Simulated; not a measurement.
# Ga2O3 (Ga2O3 at 52 GPa): a point defect seen from the nuclei (I on an O site), part 2 of 3

Aim: the field gradients at and around a point defect: I on an O site in Ga2O3 (Ga2O3 at 52 GPa), cell charge +1. The cell is a supercell built from an entry of the Crystallography Open Database (COD; perhaps a calculated or model structure) (listed for 52.0 GPa). Planned: a single point, then a relaxation, then a check of chi_scale with method with width with symmetry.

DFT, PBE, plane-wave PAW, default files, scalar-relativistic, as far as a step names no other. The steps go on from the part before.

## 3. Ions relaxed

Edit input.yaml of step 2 so:

```diff
@@ -61 +61,4 @@
     contact_densities: true
+relax:
+  f_tol: 0.03
+  max_steps: 40
```

Run with:

```sh
> dft run input.yaml --threads 1 --pin off --max-ram 3072MiB --backend cpu --events-out ev --progress --plain --runs-dir out
```

What it wrote:

```text
Warning: output.stress: scf.convergence.dr2_threshold = 1e-7 eV (the SCF's general default) is looser than the 4e-9 eV advised for a printed stress (1e-10 eV for each atom of the cell: 40). What an SCF threshold leaves in a stress goes as its square root, and in the free energy as the threshold itself, and one threshold admits the most on a small cell: of the crystals measured, under no hybrid functional and no lock of the moments, on runs that ended without the residual-converged pass, on stresses that held no estimate of that error, the worst erred by over 100 MPa in a component at 1e-7 eV an atom and by under 5 at 1e-10. Every solve of this run answers to scf.convergence.dr2_threshold, and the tensor of one is reported: a single SCF on the reported geometry and on this run's grids (its basis.xc_grid and basis.ecutrho_ratio typed), with scf.convergence.dr2_threshold at 4e-9 eV or tighter, prints it and tightens no other solve. Else set scf.convergence.dr2_threshold to 4e-9 eV or tighter. The threshold is an SCF's pass mark: one that does not reach it within its budget of iterations ends unconverged, or closes short of it on a stop that the run arms, and scf.convergence.dr2_threshold's page says what that costs each kind of run
Warning: RAYON_NUM_THREADS=1 ignored (pool sized by the plan → 1); use --threads N
I: output.efg is read without spin–orbit coupling, which moves field gradients at and beside such atoms by some per cent and up to a factor of two; PAW files take it under magnetization.noncollinear and magnetization.spin_orbit
Engine: dft, aarch64-unknown-linux-gnu
Pseudopotentials: kind: paw
Pseudopotential: Ga, paw, valence charge 13, recommended cutoff 420 eV (normal), Ga.paw
Pseudopotential: O, paw, valence charge 6, recommended cutoff 420 eV (normal), O.paw
Pseudopotential: I, paw, valence charge 17, recommended cutoff 420 eV (normal), I.paw
Functional definition: PBE
  parameter kappa = 0.804
  parameter beta = 0.06672455060314922
  exchange = pbe_x(kappa = kappa, mu = beta*pi^2/3)
  correlation = pbe_c(beta = beta)
Crystal: 40 atoms, lattice volume = 318.969 Å³
Basis set: ecut = 420 eV, 6237 PW (Γ), exchange–correlation on 96×120×120 points (8 copies of the dense FFT grid, shifted against one another)
Bands: 221, of which v1, the nominal top of the filled ones, is band 181 counted from 1 (180 counted from 0)
Symmetry: 2 space group operations
Space group: C2 (ITA 5), of the structure as read, at distance tolerance 6.8e-5 Å
k-points: 10 of 27 (time reversal used)
Non-local potential: Ga, projectors of the file, l = 0: 2, l = 1: 2, l = 2: 3, l = 3: 1
Non-local potential: O, projectors of the file, l = 0: 2, l = 1: 2, l = 2: 1
Non-local potential: I, projectors of the file, l = 0: 2, l = 1: 2, l = 2: 2, l = 3: 2
PAW form: soft (Blöchl's): semilocal exchange-correlation on the pseudo side does not see the compensation charge
PAW one-centre angular grid: Ga, 590 points (default); XC on 64 Gauss nodes
PAW one-centre angular grid: O, 110 points (default); XC on 64 Gauss nodes
PAW one-centre angular grid: I, 590 points (default); XC on 64 Gauss nodes
Initial density: superposition of atomic densities (neutral atoms scaled as one to the charged cell's electrons: chi_scale 0, normalization atom), corrected by the library's trained network
Initial wavefunctions: pseudopotential atomic-orbital guess
Functional: x = pbe(κ = 0.804, μ = 0.2195149727645171), c = pbe(β = 0.06672455060314922)
SCF iter   1: F=—  HF=-81068.703832 eV  |F-HF|=—  |Δ(HF+E_count)|=         —  Δρ=1.53e-2  dr2=6.00e-1  ethr=1.77e-3  ⟨swp⟩=6.1  Hψ=9539  notcnv=0  defer=176
preconditioner: auto → Resta (q_TF=auto, 2.786 Å⁻¹)  ε∞=5.0  [insulator: Δε(μ)=3.492 eV  Ē_g=19.561 eV  σ=0.010 eV  W_gap=1.00  n_scr=110 (ndim 8)  ℏωp=39.0 eV  f_vac=0.000  D(μ)=0.00/eV (n_scr^D=0)  ε∞_Penn≈5.0]
SCF iter   2: F=—  HF=-81068.535893 eV  |F-HF|=—  |Δ(HF+E_count)|=   1.68e-1  Δρ=6.64e-3  dr2=1.36e-1  ethr=1.66e-4  ⟨swp⟩=3.0  Hψ=3640  notcnv=0  defer=335
SCF iter   3: F=—  HF=-81068.492688 eV  |F-HF|=—  |Δ(HF+E_count)|=   4.32e-2  Δρ=2.37e-3  dr2=2.01e-2  ethr=3.76e-5  ⟨swp⟩=3.3  Hψ=3577  notcnv=0  defer=335
SCF iter   4: F=—  HF=-81068.487541 eV  |F-HF|=—  |Δ(HF+E_count)|=   5.15e-3  Δρ=9.43e-4  dr2=1.73e-3  ethr=5.54e-6  ⟨swp⟩=3.0  Hψ=3889  notcnv=0  defer=335
SCF iter   5: F=—  HF=-81068.487951 eV  |F-HF|=—  |Δ(HF+E_count)|=   4.10e-4  Δρ=4.04e-4  dr2=3.38e-4  ethr=4.78e-7  ⟨swp⟩=2.0  Hψ=3700  notcnv=0  defer=335
SCF iter   6: F=—  HF=-81068.487848 eV  |F-HF|=—  |Δ(HF+E_count)|=   1.03e-4  Δρ=8.49e-5  dr2=1.70e-5  ethr=9.34e-8  ⟨swp⟩=2.0  Hψ=3610  notcnv=0  defer=335
SCF iter   7: F=-81068.487851 eV  HF=-81068.487854 eV  |F-HF|=2.46e-6  |Δ(HF+E_count)|=   6.17e-6  Δρ=4.90e-5  dr2=5.85e-6  ethr=4.70e-9  ⟨swp⟩=4.0  Hψ=7637  notcnv=0
SCF 1 converged in 7 iterations: F = -81068.487851 eV  dr2 = 5.85e-6
relax step   1: F+E_penalty+E_count = -81068.48785148 eV  Δ(F+E_penalty+E_count) = +0.000e0 eV  max|allowed force component| = 1.653e1 eV/Å  Δτ_max = 0.0000 Å  (7 SCF iters, dr2 threshold 2.25e-5 eV, accepted)
Initial density: handed on by an earlier stage of this run
Initial wavefunctions: those handed on with the density
iter 1 solved again at ethr=5.01e-4 eV; its pass at ethr=3.10e-3 eV (dr2=1.81e0 eV) is discarded
SCF iter   1: F=—  HF=-81084.442023 eV  |F-HF|=—  |Δ(HF+E_count)|=         —  Δρ=3.55e-2  dr2=1.82e0  ethr=5.01e-4  ⟨swp⟩=1.0  Hψ=9093  notcnv=0  defer=272
preconditioner: auto → Resta (q_TF=auto, 2.786 Å⁻¹)  ε∞=5.0  [insulator: Δε(μ)=3.018 eV  Ē_g=19.485 eV  σ=0.010 eV  W_gap=1.00  n_scr=110 (ndim 8)  ℏωp=39.0 eV  f_vac=0.000  D(μ)=0.00/eV (n_scr^D=0)  ε∞_Penn≈5.0]
SCF iter   2: F=—  HF=-81083.923214 eV  |F-HF|=—  |Δ(HF+E_count)|=   5.19e-1  Δρ=1.68e-2  dr2=4.25e-1  ethr=5.01e-4  ⟨swp⟩=3.0  Hψ=3478  notcnv=0  defer=272
SCF iter   3: F=—  HF=-81083.798799 eV  |F-HF|=—  |Δ(HF+E_count)|=   1.24e-1  Δρ=2.86e-3  dr2=1.78e-2  ethr=1.17e-4  ⟨swp⟩=3.1  Hψ=4224  notcnv=0  defer=338
SCF iter   4: F=—  HF=-81083.793126 eV  |F-HF|=—  |Δ(HF+E_count)|=   5.67e-3  Δρ=1.01e-3  dr2=2.32e-3  ethr=4.91e-6  ⟨swp⟩=3.0  Hψ=3744  notcnv=0  defer=338
SCF iter   5: F=—  HF=-81083.795207 eV  |F-HF|=—  |Δ(HF+E_count)|=   2.08e-3  Δρ=5.27e-4  dr2=7.39e-4  ethr=6.41e-7  ⟨swp⟩=2.0  Hψ=3694  notcnv=0  defer=338
SCF iter   6: F=—  HF=-81083.794945 eV  |F-HF|=—  |Δ(HF+E_count)|=   2.63e-4  Δρ=1.32e-4  dr2=4.66e-5  ethr=2.04e-7  ⟨swp⟩=2.0  Hψ=3691  notcnv=0  defer=338
SCF iter   7: F=-81083.794944 eV  HF=-81083.794947 eV  |F-HF|=3.30e-6  |Δ(HF+E_count)|=   2.61e-6  Δρ=4.57e-5  dr2=7.02e-6  ethr=1.29e-8  ⟨swp⟩=4.0  Hψ=6914  notcnv=0
SCF 2 converged in 7 iterations: F = -81083.794944 eV  dr2 = 7.02e-6
relax step   2: F+E_penalty+E_count = -81083.79494386 eV  Δ(F+E_penalty+E_count) = -1.531e1 eV  max|allowed force component| = 5.594e0 eV/Å  Δτ_max = 0.1948 Å  (7 SCF iters, dr2 threshold 1.00e-4 eV, accepted)
iter 1 solved again at ethr=4.30e-4 eV; its pass at ethr=3.10e-3 eV (dr2=1.56e0 eV) is discarded
SCF iter   1: F=—  HF=-81090.243167 eV  |F-HF|=—  |Δ(HF+E_count)|=         —  Δρ=3.42e-2  dr2=1.56e0  ethr=4.30e-4  ⟨swp⟩=1.0  Hψ=9081  notcnv=0  defer=311
preconditioner: auto → Resta (q_TF=auto, 2.786 Å⁻¹)  ε∞=5.0  [insulator: Δε(μ)=2.905 eV  Ē_g=19.424 eV  σ=0.010 eV  W_gap=1.00  n_scr=110 (ndim 8)  ℏωp=39.0 eV  f_vac=0.000  D(μ)=0.00/eV (n_scr^D=0)  ε∞_Penn≈5.0]
SCF iter   2: F=—  HF=-81089.813302 eV  |F-HF|=—  |Δ(HF+E_count)|=   4.30e-1  Δρ=1.67e-2  dr2=3.77e-1  ethr=4.30e-4  ⟨swp⟩=2.1  Hψ=3439  notcnv=0  defer=311
SCF iter   3: F=—  HF=-81089.729782 eV  |F-HF|=—  |Δ(HF+E_count)|=   8.35e-2  Δρ=2.41e-3  dr2=1.28e-2  ethr=1.04e-4  ⟨swp⟩=3.0  Hψ=3702  notcnv=0  defer=347
SCF iter   4: F=—  HF=-81089.729464 eV  |F-HF|=—  |Δ(HF+E_count)|=   3.18e-4  Δρ=1.03e-3  dr2=2.31e-3  ethr=3.54e-6  ⟨swp⟩=2.2  Hψ=4198  notcnv=0  defer=347
SCF iter   5: F=—  HF=-81089.729960 eV  |F-HF|=—  |Δ(HF+E_count)|=   4.97e-4  Δρ=5.06e-4  dr2=6.21e-4  ethr=6.37e-7  ⟨swp⟩=2.0  Hψ=3651  notcnv=0  defer=347
SCF iter   6: F=—  HF=-81089.729865 eV  |F-HF|=—  |Δ(HF+E_count)|=   9.56e-5  Δρ=1.08e-4  dr2=3.51e-5  ethr=2.76e-8  ⟨swp⟩=3.0  Hψ=9313  notcnv=0
SCF iter   7: F=-81089.729864 eV  HF=-81089.729866 eV  |F-HF|=1.60e-6  |Δ(HF+E_count)|=   1.25e-6  Δρ=4.17e-5  dr2=4.75e-6  ethr=9.71e-9  ⟨swp⟩=4.0  Hψ=5928  notcnv=0
SCF 3 converged in 7 iterations: F = -81089.729864 eV  dr2 = 4.75e-6
relax step   3: F+E_penalty+E_count = -81089.72986431 eV  Δ(F+E_penalty+E_count) = -5.935e0 eV  max|allowed force component| = 2.782e0 eV/Å  Δτ_max = 0.2000 Å  (7 SCF iters, dr2 threshold 1.00e-4 eV, accepted)
[... 9 lines left out ...]
relax step   4: F+E_penalty+E_count = -81091.48009076 eV  Δ(F+E_penalty+E_count) = -1.750e0 eV  max|allowed force component| = 1.298e0 eV/Å  Δτ_max = 0.2000 Å  (7 SCF iters, dr2 threshold 1.00e-4 eV, accepted)
[... 9 lines left out ...]
relax step   5: F+E_penalty+E_count = -81091.99669542 eV  Δ(F+E_penalty+E_count) = -5.166e-1 eV  max|allowed force component| = 3.169e-1 eV/Å  Δτ_max = 0.1993 Å  (6 SCF iters, dr2 threshold 1.00e-4 eV, accepted)
[... 8 lines left out ...]
relax step   6: F+E_penalty+E_count = -81092.01110738 eV  Δ(F+E_penalty+E_count) = -1.441e-2 eV  max|allowed force component| = 8.745e-2 eV/Å  Δτ_max = 0.0600 Å  (6 SCF iters, dr2 threshold 6.28e-6 eV, accepted)
SCF iter   1: F=—  HF=-81092.026338 eV  |F-HF|=—  |Δ(HF+E_count)|=         —  Δρ=5.09e-3  dr2=2.98e-2  ethr=8.68e-5  ⟨swp⟩=3.9  Hψ=4549  notcnv=0  defer=345
preconditioner: auto → Resta (q_TF=auto, 2.786 Å⁻¹)  ε∞=5.1  [insulator: Δε(μ)=2.613 eV  Ē_g=19.328 eV  σ=0.010 eV  W_gap=1.00  n_scr=110 (ndim 8)  ℏωp=39.0 eV  f_vac=0.000  D(μ)=0.00/eV (n_scr^D=0)  ε∞_Penn≈5.1]
SCF iter   2: F=—  HF=-81092.017627 eV  |F-HF|=—  |Δ(HF+E_count)|=   8.71e-3  Δρ=2.48e-3  dr2=6.91e-3  ethr=8.23e-6  ⟨swp⟩=2.0  Hψ=4135  notcnv=0  defer=345
SCF iter   3: F=—  HF=-81092.016248 eV  |F-HF|=—  |Δ(HF+E_count)|=   1.38e-3  Δρ=2.89e-4  dr2=1.97e-4  ethr=1.91e-6  ⟨swp⟩=2.2  Hψ=3467  notcnv=0  defer=345
SCF iter   4: F=—  HF=-81092.016335 eV  |F-HF|=—  |Δ(HF+E_count)|=   8.67e-5  Δρ=1.57e-4  dr2=5.38e-5  ethr=5.44e-8  ⟨swp⟩=2.1  Hψ=3626  notcnv=0  defer=345
SCF iter   5: F=—  HF=-81092.016413 eV  |F-HF|=—  |Δ(HF+E_count)|=   7.77e-5  Δρ=2.45e-5  dr2=1.60e-6  ethr=1.49e-8  ⟨swp⟩=2.0  Hψ=3592  notcnv=0  defer=345
SCF iter   6: F=—  HF=-81092.016413 eV  |F-HF|=—  |Δ(HF+E_count)|=   3.18e-8  Δρ=1.34e-5  dr2=4.34e-7  ethr=4.43e-10  ⟨swp⟩=2.0  Hψ=3675  notcnv=0  defer=345
SCF iter   7: F=-81092.016413 eV  HF=-81092.016413 eV  |F-HF|=1.78e-8  |Δ(HF+E_count)|=   1.76e-7  Δρ=3.57e-6  dr2=3.05e-8  ethr=2.76e-11  ⟨swp⟩=3.0  Hψ=8408  notcnv=0
SCF 7 converged in 7 iterations: F = -81092.016413 eV  dr2 = 3.05e-8
relax step   7: F+E_penalty+E_count = -81092.01641256 eV  Δ(F+E_penalty+E_count) = -5.305e-3 eV  max|allowed force component| = 2.367e-2 eV/Å  Δτ_max = 0.0319 Å  (7 SCF iters, accepted)
NSCF: frozen V_eff on 10 k-points
the band table was solved once a step of the walk had ended and its energy, with any forces and stress, was formed, with the checks that follow a solve (8940 applications of the Hamiltonian). They found nothing against the state; the energy, forces and stress were not computed again (output.eigenvalues in the input reference)
SCF converged after 7 iterations
Free energy (F): -81092.016413 eV
Harris-Foulkes:  -81092.016413 eV  (|F-HF|=1.78e-8)
Internal energy: -81092.016413 eV  (E = F + TS)
E sigma→0 (E₀):  -81092.016413 eV
Fermi energy:    16.755584 eV
--- Per-component energies (eV) ---
[... 15 lines left out ...]
--- Forces (eV/Å), atoms counted from 1 ---
  atom   1  Ga     0.02264631     0.00459178    -0.01258053
  atom   2  Ga    -0.01486103     0.00992430     0.01229186
  atom   3  Ga    -0.00121045     0.00351971     0.01109491
  atom   4  Ga    -0.00703160    -0.01242840    -0.01210115
  atom   5  Ga     0.01486103     0.00992430    -0.01229186
  atom   6  Ga    -0.02264631     0.00459178     0.01258053
[... 34 lines left out ...]
  max |Σ_I F_I| component: 1.83e-4 eV/Å
--- Stress (GPa, compression-positive) ---
       86.531819       0.000000       0.538520
        0.000000      85.112174      -0.000000
        0.538520      -0.000000      90.112502
  P = ⅓ Tr σ = 87.2522 GPa (872.522 kbar)
--- PAW observables at the nuclei: V_zz in 10²¹ V/m², potentials from the cell's mean, atoms counted from 1 ---
  atom   1  Ga V_zz =    +5.442710   η = 0.9828   by run symmetry: allowed   C_q = +14.0816 MHz
            electrostatic potential = -4140.462644 V   contact ρ = 187382.550033 e/Å³
  atom   2  Ga V_zz =    -6.640595   η = 0.3719   by run symmetry: allowed   C_q = -17.1809 MHz
            electrostatic potential = -4140.401558 V   contact ρ = 187387.178617 e/Å³
  atom   3  Ga V_zz =    +5.835436   η = 0.6311   by run symmetry: allowed   C_q = +15.0977 MHz
            electrostatic potential = -4140.474965 V   contact ρ = 187382.900064 e/Å³
  atom   4  Ga V_zz =    +4.518080   η = 0.4786   by run symmetry: allowed   C_q = +11.6894 MHz
            electrostatic potential = -4140.428112 V   contact ρ = 187381.909942 e/Å³
  atom   5  Ga V_zz =    -6.640595   η = 0.3719   by run symmetry: allowed   C_q = -17.1809 MHz
            electrostatic potential = -4140.401558 V   contact ρ = 187387.178617 e/Å³
  atom   6  Ga V_zz =    +5.442710   η = 0.9828   by run symmetry: allowed   C_q = +14.0816 MHz
            electrostatic potential = -4140.462644 V   contact ρ = 187382.550033 e/Å³
  atom   7  Ga V_zz =    +5.835436   η = 0.6311   by run symmetry: allowed   C_q = +15.0977 MHz
            electrostatic potential = -4140.474965 V   contact ρ = 187382.900064 e/Å³
  atom   8  Ga V_zz =    +4.518080   η = 0.4786   by run symmetry: allowed   C_q = +11.6894 MHz
            electrostatic potential = -4140.428112 V   contact ρ = 187381.909942 e/Å³
  atom   9  Ga V_zz =   -13.972579   η = 0.0739   by run symmetry: allowed   C_q = -36.1505 MHz
            electrostatic potential = -4139.434538 V   contact ρ = 187391.567924 e/Å³
  atom  10  Ga V_zz =    +5.015459   η = 0.6929   by run symmetry: allowed   C_q = +12.9762 MHz
            electrostatic potential = -4140.698304 V   contact ρ = 187381.172228 e/Å³
  atom  11  Ga V_zz =    -5.363110   η = 0.7636   by run symmetry: allowed   C_q = -13.8757 MHz
            electrostatic potential = -4140.181538 V   contact ρ = 187382.929815 e/Å³
  atom  12  Ga V_zz =    -2.832176   η = 0.3738   by run symmetry: allowed   C_q = -7.3275 MHz
            electrostatic potential = -4140.388897 V   contact ρ = 187381.588211 e/Å³
  atom  13  Ga V_zz =   -13.972579   η = 0.0739   by run symmetry: allowed   C_q = -36.1505 MHz
            electrostatic potential = -4139.434538 V   contact ρ = 187391.567924 e/Å³
  atom  14  Ga V_zz =    +5.015459   η = 0.6929   by run symmetry: allowed   C_q = +12.9762 MHz
            electrostatic potential = -4140.698304 V   contact ρ = 187381.172228 e/Å³
  atom  15  Ga V_zz =    -2.832176   η = 0.3738   by run symmetry: allowed   C_q = -7.3275 MHz
            electrostatic potential = -4140.388897 V   contact ρ = 187381.588211 e/Å³
  atom  16  Ga V_zz =    -5.363110   η = 0.7636   by run symmetry: allowed   C_q = -13.8757 MHz
            electrostatic potential = -4140.181538 V   contact ρ = 187382.929815 e/Å³
  atom  17  O  V_zz =    -3.978503   η = 0.3210   by run symmetry: allowed   C_q = +2.4608 MHz
            electrostatic potential = -632.193314 V   contact ρ = 2156.386637 e/Å³
  atom  18  O  V_zz =    +7.147260   η = 0.7898   by run symmetry: allowed   C_q = -4.4207 MHz
            electrostatic potential = -632.075266 V   contact ρ = 2157.053095 e/Å³
  atom  19  O  V_zz =    -4.124211   η = 0.1317   by run symmetry: allowed   C_q = +2.5509 MHz
            electrostatic potential = -631.630271 V   contact ρ = 2155.913958 e/Å³
  atom  20  O  V_zz =    -4.597130   η = 0.8058   by run symmetry: allowed   C_q = +2.8434 MHz
            electrostatic potential = -631.976965 V   contact ρ = 2156.399408 e/Å³
  atom  21  O  V_zz =    +7.147260   η = 0.7898   by run symmetry: allowed   C_q = -4.4207 MHz
            electrostatic potential = -632.075266 V   contact ρ = 2157.053095 e/Å³
  atom  22  O  V_zz =    -3.978503   η = 0.3210   by run symmetry: allowed   C_q = +2.4608 MHz
            electrostatic potential = -632.193314 V   contact ρ = 2156.386637 e/Å³
  atom  23  O  V_zz =    -4.124211   η = 0.1317   by run symmetry: allowed   C_q = +2.5509 MHz
            electrostatic potential = -631.630271 V   contact ρ = 2155.913958 e/Å³
  atom  24  O  V_zz =    -4.597130   η = 0.8058   by run symmetry: allowed   C_q = +2.8434 MHz
            electrostatic potential = -631.976965 V   contact ρ = 2156.399408 e/Å³
  atom  25  O  V_zz =    -3.993814   η = 0.5042   by run symmetry: allowed   C_q = +2.4703 MHz
            electrostatic potential = -631.316523 V   contact ρ = 2156.006390 e/Å³
  atom  26  O  V_zz =    -9.535675   η = 0.2728   by run symmetry: allowed   C_q = +5.8980 MHz
            electrostatic potential = -632.332015 V   contact ρ = 2156.028393 e/Å³
  atom  27  O  V_zz =    -4.494539   η = 0.1535   by run symmetry: allowed   C_q = +2.7800 MHz
            electrostatic potential = -631.868788 V   contact ρ = 2155.664136 e/Å³
  atom  28  O  V_zz =    -5.178899   η = 0.7418   by run symmetry: allowed   C_q = +3.2033 MHz
            electrostatic potential = -631.630254 V   contact ρ = 2156.684978 e/Å³
  atom  29  O  V_zz =    -3.993814   η = 0.5042   by run symmetry: allowed   C_q = +2.4703 MHz
            electrostatic potential = -631.316523 V   contact ρ = 2156.006390 e/Å³
  atom  30  O  V_zz =    -9.535675   η = 0.2728   by run symmetry: allowed   C_q = +5.8980 MHz
            electrostatic potential = -632.332015 V   contact ρ = 2156.028393 e/Å³
  atom  31  O  V_zz =    -5.178899   η = 0.7418   by run symmetry: allowed   C_q = +3.2033 MHz
            electrostatic potential = -631.630254 V   contact ρ = 2156.684978 e/Å³
  atom  32  O  V_zz =    -4.494539   η = 0.1535   by run symmetry: allowed   C_q = +2.7800 MHz
            electrostatic potential = -631.868788 V   contact ρ = 2155.664136 e/Å³
  atom  33  I  V_zz =    -3.689291   η = 0.3266   by run symmetry: allowed   C_q = +61.3938 MHz
            electrostatic potential = -8897.770637 V   contact ρ = 1603950.747385 e/Å³
  atom  34  O  V_zz =    +2.337272   η = 0.4293   by run symmetry: allowed   C_q = -1.4457 MHz
            electrostatic potential = -632.189858 V   contact ρ = 2156.118960 e/Å³
  atom  35  O  V_zz =    +1.833028   η = 0.8882   by run symmetry: allowed   C_q = -1.1338 MHz
            electrostatic potential = -631.599232 V   contact ρ = 2156.945566 e/Å³
  atom  36  O  V_zz =    -3.236946   η = 0.7795   by run symmetry: allowed   C_q = +2.0021 MHz
            electrostatic potential = -632.217913 V   contact ρ = 2155.933909 e/Å³
  atom  37  O  V_zz =    +3.059676   η = 0.3564   by run symmetry: allowed   C_q = -1.8925 MHz
            electrostatic potential = -632.554894 V   contact ρ = 2156.785374 e/Å³
  atom  38  O  V_zz =    +3.059676   η = 0.3564   by run symmetry: allowed   C_q = -1.8925 MHz
            electrostatic potential = -632.554894 V   contact ρ = 2156.785374 e/Å³
  atom  39  O  V_zz =    -2.557119   η = 0.5145   by run symmetry: allowed   C_q = +1.5816 MHz
            electrostatic potential = -632.014026 V   contact ρ = 2155.962205 e/Å³
  atom  40  O  V_zz =    -2.557119   η = 0.5145   by run symmetry: allowed   C_q = +1.5816 MHz
            electrostatic potential = -632.014026 V   contact ρ = 2155.962205 e/Å³
--- Band table (eV; the first three rows and the last of 10) ---
[... 4 lines left out ...]
--- Relaxed structure (7 steps of the walk, 7 accepted, 0 SCFs on fresh bases) ---
  F+E_penalty+E_count = -81092.01641256 eV   max|allowed force component| = 2.367e-2 eV/Å
  atoms:
[... 40 lines left out ...]
--- Löwdin populations: 40 sites ---
  site symbol       q [e]
[... 40 lines left out ...]
  spilling = 0.003437 (of n_electrons = 362.000000)
```

Wall time 14 min (1 thread of Arm Neoverse V2, shared host); peak memory 1.2 GiB.

Step by step:

```tsv
step	energy change (eV)	largest force component (eV/Å)
1	0.0000	16.532
2	-15.3071	5.594
3	-21.2420	2.782
4	-22.9922	1.298
5	-23.5088	0.317
6	-23.5233	0.087
7	-23.5286	0.024
```

Atom 9 and its like (Ga) moved farthest, 0.751 Å; the mean move was 0.198 Å.

At the end: gap on the mesh 2.62 eV, largest force 0.028 eV/Å, pressure 87.3 GPa.

What changed since step 2 (V_zz in 10²¹ V/m²; 10 of 22 rows, with the four largest changes of size):

```tsv
site	atoms	V_zz, PBE	V_zz, PBE relaxed	η, PBE	η, PBE relaxed
I	33	-8.63	-3.69	0.52	0.33
Ga2	2, 5	11.30	-6.64	0.50	0.37
Ga9	9, 13	-19.17	-13.97	0.33	0.07
O17	17, 22	-3.71	-3.98	0.09	0.32
O37	37, 38	1.77	3.06	0.73	0.36
O28	28, 31	-4.42	-5.18	0.69	0.74
O26	26, 30	-4.61	-9.54	0.27	0.27
Ga11	11, 16	-8.30	-5.36	0.77	0.76
O18	18, 21	-4.70	7.15	0.32	0.79
Ga12	12, 15	-8.92	-2.83	0.73	0.37
```

Like atoms gathered into sites: 11 of 22, those nearest the defect, the farthest of each element and the two largest gradients.

```tsv
site	atoms	distance from the defect (Å)	V_zz (10²¹ V/m²)	η	C_Q (MHz)
I	33	0.00	-3.69	0.33	61.4 (¹²⁷I)
Ga9	9, 13	2.33	-13.97	0.07	-36.2 (⁷¹Ga)
Ga2	2, 5	2.38	-6.64	0.37	-17.2 (⁷¹Ga)
O26	26, 30	2.53	-9.54	0.27	5.90 (¹⁷O)
O18	18, 21	2.60	7.15	0.79	-4.42 (¹⁷O)
O37	37, 38	2.63	3.06	0.36	-1.89 (¹⁷O)
O28	28, 31	2.64	-5.18	0.74	3.20 (¹⁷O)
O17	17, 22	2.86	-3.98	0.32	2.46 (¹⁷O)
Ga11	11, 16	2.87	-5.36	0.76	-13.9 (⁷¹Ga)
Ga12	12, 15	4.35	-2.83	0.37	-7.33 (⁷¹Ga)
O27	27, 32	4.62	-4.49	0.15	2.78 (¹⁷O)
```

Direction of the V_zz axis (Cartesian unit vector):

```tsv
site	atom	x	y	z
Ga2	2	-0.29	0.95	-0.14
Ga3	3	-0.05	0.64	0.77
Ga4	4	0.75	-0.55	-0.37
Ga9	9	-0.26	-0.40	0.88
Ga10	10	0.68	0.61	0.41
Ga11	11	-0.06	0.82	-0.57
Ga12	12	0.47	-0.17	0.87
O17	17	-0.41	-0.59	0.69
O18	18	0.56	0.35	0.75
```


(Continued in part 3 of 3.)
